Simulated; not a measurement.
# GaP: Nb on a Ga site

What does Nb on a Ga site do to the electrons of GaP? The defect is relaxed in a supercell and its densities are compared with the perfect crystal's.

Program: an electronic-structure code. Level of theory: DFT PBE, scalar-relativistic, plane waves, PAW. These are calculated values, not measurements.

## Step 1: Starting point

Symmetry: F-43m, No. 216, cubic system. The conventional cell has a = 5.451 Å, b = 5.451 Å, c = 5.451 Å, α = 90.00°, β = 90.00°, γ = 90.00°. Ga (site symmetry -43m) has 4 P at 2.36 Å as nearest neighbours. Around P (site symmetry -43m) lie 4 Ga at 2.36 Å.

Structure file:

```cif
data_structure
_symmetry_space_group_name_H-M 'F-43m'
_symmetry_Int_Tables_number 216
_cell_length_a 5.4505
_cell_length_b 5.4505
_cell_length_c 5.4505
_cell_angle_alpha 90.000
_cell_angle_beta 90.000
_cell_angle_gamma 90.000
_cell_volume 161.92
loop_
_atom_site_label
_atom_site_type_symbol
_atom_site_symmetry_multiplicity
_atom_site_Wyckoff_symbol
_atom_site_fract_x
_atom_site_fract_y
_atom_site_fract_z
_atom_site_occupancy
Ga1 Ga 4 a 0.00000 0.00000 0.00000 1
P1 P 4 c 0.25000 0.75000 0.75000 1
```

The runs take a perfect supercell of 54 atoms; the defect goes to fractional position (0.000, 0.000, 0.000).

## Step 2: The perfect supercell

input.yaml reads:

```yaml
crystal:
  lattice:
    - [0.0, 8.17575, 8.17575]
    - [8.17575, 0.0, 8.17575]
    - [8.17575, 8.17575, 0.0]
  atoms:
    - { symbol: Ga, position: [0.0, 0.0, 0.0] }
    - { symbol: Ga, position: [0.0, 0.0, 0.333333] }
    - { symbol: Ga, position: [0.0, 0.0, 0.666667] }
    - { symbol: Ga, position: [0.0, 0.333333, 0.0] }
    - { symbol: Ga, position: [0.0, 0.333333, 0.333333] }
    - { symbol: Ga, position: [0.0, 0.333333, 0.666667] }
    - { symbol: Ga, position: [0.0, 0.666667, 0.0] }
    - { symbol: Ga, position: [0.0, 0.666667, 0.333333] }
    - { symbol: Ga, position: [0.0, 0.666667, 0.666667] }
    - { symbol: Ga, position: [0.333333, 0.0, 0.0] }
    - { symbol: Ga, position: [0.333333, 0.0, 0.333333] }
    - { symbol: Ga, position: [0.333333, 0.0, 0.666667] }
    - { symbol: Ga, position: [0.333333, 0.333333, 0.0] }
    - { symbol: Ga, position: [0.333333, 0.333333, 0.333333] }
    - { symbol: Ga, position: [0.333333, 0.333333, 0.666667] }
    - { symbol: Ga, position: [0.333333, 0.666667, 0.0] }
    - { symbol: Ga, position: [0.333333, 0.666667, 0.333333] }
    - { symbol: Ga, position: [0.333333, 0.666667, 0.666667] }
    - { symbol: Ga, position: [0.666667, 0.0, 0.0] }
    - { symbol: Ga, position: [0.666667, 0.0, 0.333333] }
    - { symbol: Ga, position: [0.666667, 0.0, 0.666667] }
    - { symbol: Ga, position: [0.666667, 0.333333, 0.0] }
    - { symbol: Ga, position: [0.666667, 0.333333, 0.333333] }
    - { symbol: Ga, position: [0.666667, 0.333333, 0.666667] }
    - { symbol: Ga, position: [0.666667, 0.666667, 0.0] }
    - { symbol: Ga, position: [0.666667, 0.666667, 0.333333] }
    - { symbol: Ga, position: [0.666667, 0.666667, 0.666667] }
    - { symbol: P, position: [0.083333, 0.083333, 0.083333] }
    - { symbol: P, position: [0.083333, 0.083333, 0.416667] }
    - { symbol: P, position: [0.083333, 0.083333, 0.75] }
    - { symbol: P, position: [0.083333, 0.416667, 0.083333] }
    - { symbol: P, position: [0.083333, 0.416667, 0.416667] }
    - { symbol: P, position: [0.083333, 0.416667, 0.75] }
    - { symbol: P, position: [0.083333, 0.75, 0.083333] }
    - { symbol: P, position: [0.083333, 0.75, 0.416667] }
    - { symbol: P, position: [0.083333, 0.75, 0.75] }
    - { symbol: P, position: [0.416667, 0.083333, 0.083333] }
    - { symbol: P, position: [0.416667, 0.083333, 0.416667] }
    - { symbol: P, position: [0.416667, 0.083333, 0.75] }
    - { symbol: P, position: [0.416667, 0.416667, 0.083333] }
    - { symbol: P, position: [0.416667, 0.416667, 0.416667] }
    - { symbol: P, position: [0.416667, 0.416667, 0.75] }
    - { symbol: P, position: [0.416667, 0.75, 0.083333] }
    - { symbol: P, position: [0.416667, 0.75, 0.416667] }
    - { symbol: P, position: [0.416667, 0.75, 0.75] }
    - { symbol: P, position: [0.75, 0.083333, 0.083333] }
    - { symbol: P, position: [0.75, 0.083333, 0.416667] }
    - { symbol: P, position: [0.75, 0.083333, 0.75] }
    - { symbol: P, position: [0.75, 0.416667, 0.083333] }
    - { symbol: P, position: [0.75, 0.416667, 0.416667] }
    - { symbol: P, position: [0.75, 0.416667, 0.75] }
    - { symbol: P, position: [0.75, 0.75, 0.083333] }
    - { symbol: P, position: [0.75, 0.75, 0.416667] }
    - { symbol: P, position: [0.75, 0.75, 0.75] }
basis:
  ecutwfc: 420
  fft_grid_basis: typed
kpoints:
  mp_grid: { grid: [1, 1, 1] }
hamiltonian:
  xc: pbe
  pseudopotentials: { kind: paw }
scf:
  occupations: { method: gaussian, width: 0.05 }
output:
  forces: true
  stress: false
  eigenvalues: true
  bader: false
  write_density: true
  volumetric_format: npy
```

Command:

```console
$ dft run input.yaml --threads 8 --pin off --max-ram 16384MiB --backend cpu --events-out ev --progress --plain --runs-dir out
```

What it wrote, shortened:

```text
Warning: the atoms were moved onto the symmetric positions of the space group found under crystal.symmetry.tolerance 1.0e-5 (fractional; no operation is sought that the atoms, as they stand in a round, miss by more than twice it, and no atom is moved by as much as it), and the run uses [...]
Warning: RAYON_NUM_THREADS=8 ignored (pool sized by the plan → 8); use --threads N
[...]
Pseudopotentials: kind: paw
Pseudopotential: Ga, paw, valence charge 13, recommended cutoff 420 eV (normal), Ga.paw
Pseudopotential: P, paw, valence charge 5, recommended cutoff 420 eV (normal), P.paw
Functional definition: PBE
[...]
Crystal: 54 atoms, lattice volume = 1092.981 Å³
Basis set: ecut = 420 eV, 21331 PW (Γ), exchange–correlation on 160×160×160 points (8 copies of the dense FFT grid, shifted against one another)
[...]
k-points: 1
[...]
SCF iter   1: F=—  HF=-122554.375161 eV  |F-HF|=—  |Δ(HF+E_count)|=         —  Δρ=4.86e-3  dr2=3.73e-1  ethr=1.77e-3  ⟨swp⟩=9.0  Hψ=1367  notcnv=0
[...]
SCF iter   8: F=-122554.278903 eV  HF=-122554.278903 eV  |F-HF|=1.01e-8  |Δ(HF+E_count)|=   3.11e-7  Δρ=5.12e-7  dr2=1.90e-9  ethr=1.03e-11  ⟨swp⟩=2.0  Hψ=792  notcnv=0
[...]
SCF converged after 8 iterations
Free energy (F): -122554.278903 eV
[...]
E sigma→0 (E₀):  -122554.278903 eV
Fermi energy:    8.056502 eV
[...]
--- Forces (eV/Å), atoms counted from 1 ---
  atom   1  Ga     0.00000000     0.00000000     0.00000000
  atom   2  Ga     0.00000000    -0.00000000     0.00000000
  atom   3  Ga     0.00000000     0.00000000     0.00000000
  atom   4  Ga     0.00000000    -0.00000000     0.00000000
  atom   5  Ga     0.00000000    -0.00000000     0.00000000
  atom   6  Ga     0.00000000     0.00000000     0.00000000
  atom   7  Ga     0.00000000    -0.00000000     0.00000000
  atom   8  Ga     0.00000000    -0.00000000     0.00000000
[...]
--- Band table (eV) ---
[...]
```

It took 1.6 s on 8 threads of AMD EPYC 9R45 (Zen 5), shared host; peak memory 1.4 GiB.

## Step 3: Relaxing the defect cell

Atoms within 3.2 Å of the site are nudged at random by about 0.03 Å and given small starting moments, so that symmetry and spin can break.

input.yaml, as its differences from that of step 2:

```diff
@@ -6,3 +6,3 @@
   atoms:
-    - { symbol: Ga, position: [0.0, 0.0, 0.0] }
+    - { symbol: Nb, position: [-0.0019857146, -0.0007001357, 0.0004759488], spin: 0.5 }
     - { symbol: Ga, position: [0.0, 0.0, 0.333333] }
@@ -33,5 +33,5 @@
     - { symbol: Ga, position: [0.666667, 0.666667, 0.666667] }
-    - { symbol: P, position: [0.083333, 0.083333, 0.083333] }
+    - { symbol: P, position: [0.0865801718, 0.0832788342, 0.0835218188], spin: 0.5 }
     - { symbol: P, position: [0.083333, 0.083333, 0.416667] }
-    - { symbol: P, position: [0.083333, 0.083333, 0.75] }
+    - { symbol: P, position: [0.0821753755, 0.0819260757, 0.7525371734], spin: 0.5 }
     - { symbol: P, position: [0.083333, 0.416667, 0.083333] }
@@ -39,3 +39,3 @@
     - { symbol: P, position: [0.083333, 0.416667, 0.75] }
-    - { symbol: P, position: [0.083333, 0.75, 0.083333] }
+    - { symbol: P, position: [0.0800319522, 0.7509549337, 0.0883869507], spin: 0.5 }
     - { symbol: P, position: [0.083333, 0.75, 0.416667] }
@@ -51,3 +51,3 @@
     - { symbol: P, position: [0.416667, 0.75, 0.75] }
-    - { symbol: P, position: [0.75, 0.083333, 0.083333] }
+    - { symbol: P, position: [0.7522034234, 0.079950158, 0.0840423628], spin: 0.5 }
     - { symbol: P, position: [0.75, 0.083333, 0.416667] }
@@ -60,2 +60,4 @@
     - { symbol: P, position: [0.75, 0.75, 0.75] }
+magnetization:
+  spin_polarized: true
 basis:
@@ -73,5 +75,10 @@
   stress: false
-  eigenvalues: true
+  eigenvalues: false
   bader: false
-  write_density: true
+  write_density: false
   volumetric_format: npy
+  populations: true
+relax:
+  adjacent_minimum: "off"
+  max_steps: 25
+  f_tol: 0.05
```

Command:

```console
$ dft run input.yaml --threads 8 --pin off --max-ram 16384MiB --backend cpu --events-out ev --progress --plain --runs-dir out
```

What it wrote, shortened:

```text
settings of this run that can trade accuracy for cost: output.eigenvalues: false. Do not mix this run's numbers with those of runs without the same settings; the input reference describes each key
Warning: RAYON_NUM_THREADS=8 ignored (pool sized by the plan → 8); use --threads N
[...]
Pseudopotentials: kind: paw
Pseudopotential: Nb, paw, valence charge 13, recommended cutoff 420 eV (normal), Nb.paw
[...]
    45      P      5.0249    -0.0439
    46      P      5.0435     0.0102
    47      P      5.0436     0.0102
    48      P      5.0436     0.0102
    49      P      5.0474    -0.0001
    50      P      5.0436     0.0102
    51      P      5.0436     0.0102
    52      P      5.0435     0.0102
    53      P      5.0480    -0.0009
  spilling = 0.002803 (of n_electrons = 486.000000)
settings of this run that can trade accuracy for cost: output.eigenvalues: false. Do not mix this run's numbers with those of runs without the same settings; the input reference describes each key
```

Run time: 9.4 s. Hardware: 8 threads of AMD EPYC 9R45 (Zen 5), shared host; peak memory 2.2 GiB.

```csv
step,energy from step 1 (eV),largest force component (eV/Å)
1,0.000,0.933
2,-0.127,0.150
3,-0.135,0.003
```

[end of part 1 of 4]
